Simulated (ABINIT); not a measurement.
## TiTeS: single point with PBEsol

TiTeS:

```
Te Ti S
1.0
     3.60350    0.00000    0.00000
    -1.80175    3.12072    0.00000
     0.00000    0.00000    6.52559
Te Ti S
1 1 1
Direct
  0.00000 0.00000 0.74701
  0.33333 0.66667 0.03327
  0.66667 0.33333 0.21972
```

The cell comes from a database or a generator and needn't be the stable form of this composition.

- Program: ABINIT 10.8.3 (patched build)
- Task: single point
- Functional: PBEsol
- Potentials or basis: PseudoDojo NC SR PBEsol v0.4.1 standard
- Cutoff: 1034 eV
- k mesh: 7 × 7 × 3
- Occupations: fermi-dirac, width 0.05 eV
- Spin: no spin polarisation

```yaml
Pressure: -2.6 GPa
Largest_force: 0.185 eV/Å
Band_gap_on_the_k_mesh: none (metal or under the smearing width)
Valence_electrons_inside_the_program's_atomic_spheres: Te 11.97; Ti 9.46; S 3.92
```

Forces in eV/Å, atoms in the order of the input:
```
Te   0.000  0.000  0.042
Ti   0.000  0.000  0.144
S    0.000  0.000 -0.185
```

Stress tensor (GPa, compression positive):
```
-3.20  0.00  0.00
 0.00 -3.20  0.00
 0.00  0.00 -1.51
```

Levels at points of the mesh, in eV from the Fermi level:
```tsv
k point	band 14	band 15	band 16	band 17	band 18	band 19	band 20	band 21
(0.00, 0.00, 0.00)	-3.10	-1.05	0.23	0.23	0.93	0.93	1.04	3.37
```

Run time: 3.9 min on 1 thread of Arm Neoverse N1, with other jobs on the host, peak memory 0.12 GiB.

Caveat: this functional lacks dispersion, which binds the layers, so the pressure and a relaxed spacing across them are unreliable. The run has no spin-orbit coupling, so splittings on Te are missing.
